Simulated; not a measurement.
# Cu3Sn: other elements on the same sites

Aim: put other elements on the sites of Cu3Sn (Cu → Au, Sn → Si), relax each crystal within the symmetry of the start, and see how size, gap and stability follow.

Program: an electronic-structure code. Level of theory: DFT PBEsol, scalar-relativistic, plane waves, PAW. These are calculated values, not measurements.

1 further run of the same task is left out (set aside as unsound or not needed). Runs told in other sessions of the task aren't counted.

## 1. The starting structure

It takes space group Pmmn (No. 59, orthorhombic). The conventional cell has a = 4.237 Å, b = 5.444 Å, c = 4.798 Å, α = 90.00°, β = 90.00°, γ = 90.00°. Cu (site symmetry mm2) is surrounded by 6 Cu at 2.56 to 2.60 Å and 4 Sn at 2.73 Å. Around Cu (site symmetry m) lie 7 Cu at 2.56 to 2.76 Å and 4 Sn at 2.69 to 2.75 Å. Sn (site symmetry mm2) is surrounded by 12 Cu at 2.69 to 2.75 Å.

Structure file:

```xyz
8
Lattice="4.2374 0.0000 0.0000 0.0000 5.4440 0.0000 0.0000 0.0000 4.7979" Properties=species:S:1:pos:R:3 pbc="T T T"
Cu    2.1187    0.0000    1.4192
Cu    0.0000    2.7220    3.3787
Cu    0.0000    1.3403    0.7379
Cu    0.0000    4.1037    0.7379
Cu    2.1187    4.0623    4.0600
Cu    2.1187    1.3817    4.0600
Sn    0.0000    0.0000    3.1381
Sn    2.1187    2.7220    1.6598
```

This cell was relaxed beforehand with the same method: volume 13.84 Å³/atom, gap on the mesh none (metal).

## 2. Swap Cu → Au, Sn → Si

The start of SiAu3: fractional positions of relaxed Cu3Sn, cell scaled by 0.980, a guess from tabulated radii.

## 3. A first look at the start (SiAu3)

input.yaml reads:

```yaml
crystal:
  lattice:
    - [4.151814912, 0.0, 0.0]
    - [0.0, 5.3339710135, 0.0]
    - [0.0, 0.0, 4.7009316575]
  atoms:
    - { symbol: Au, position: [0.5, 0.0, 0.2957913196] }
    - { symbol: Au, position: [0.0, 0.5, 0.7042086804] }
    - { symbol: Au, position: [0.0, 0.2461964725, 0.1537894773] }
    - { symbol: Au, position: [0.0, 0.7538035275, 0.1537894773] }
    - { symbol: Au, position: [0.5, 0.7461964725, 0.8462105227] }
    - { symbol: Au, position: [0.5, 0.2538035275, 0.8462105227] }
    - { symbol: Si, position: [0.0, 0.0, 0.6540621109] }
    - { symbol: Si, position: [0.5, 0.5, 0.3459378891] }
basis:
  ecutwfc: 420
kpoints:
  mp_grid: { grid: [4, 4, 4] }
hamiltonian:
  xc: pbesol
scf:
  occupations: { method: gaussian, width: 0.1 }
output:
  forces: true
  stress: true
  eigenvalues: true
```

Started as:

```bash
$ dft run input.yaml --threads 2 --pin off --max-ram 5120MiB --backend cpu --events-out ev --progress --plain --runs-dir out
```

Log (excerpt; [...] marks lines left out):

```text
[...]
SCF converged after 7 iterations
Free energy (F): -79277.763285 eV
[...]
E sigma→0 (E₀):  -79277.755564 eV
Entropy (-TS):   -0.015441 eV (-1.930 meV/atom)
Fermi energy:    25.303355 eV
[...]
--- Forces (eV/Å), atoms counted from 1 ---
  atom   1  Au     0.00000000     0.00000000     6.21077475
  atom   2  Au     0.00000000     0.00000000    -6.21077475
  atom   3  Au     0.00000000     1.17870888     3.71130323
  atom   4  Au    -0.00000000    -1.17870888     3.71130323
  atom   5  Au     0.00000000     1.17870888    -3.71130323
  atom   6  Au     0.00000000    -1.17870888    -3.71130323
  atom   7  Si     0.00000000     0.00000000    -0.35761670
  atom   8  Si     0.00000000     0.00000000     0.35761670
[...]
--- Stress (GPa, compression-positive) ---
       93.483619       0.000000       0.000000
        0.000000      78.986498       0.000000
        0.000000       0.000000      75.952468
  P = ⅓ Tr σ = 82.8075 GPa (828.075 kbar)
--- Band table (eV; the first three rows and the last of 27) ---
[...]
```

It took 5 s on 2 threads of Intel Xeon Platinum 8488C (Sapphire Rapids), shared host; peak memory 0.52 GiB.

From the probe: pressure 82.8 GPa, largest force 6.21 eV/Å, gap on this mesh none (metal). Stress or forces are large, so a loose relaxation on a coarse mesh comes first.

[end of part 1 of 3]
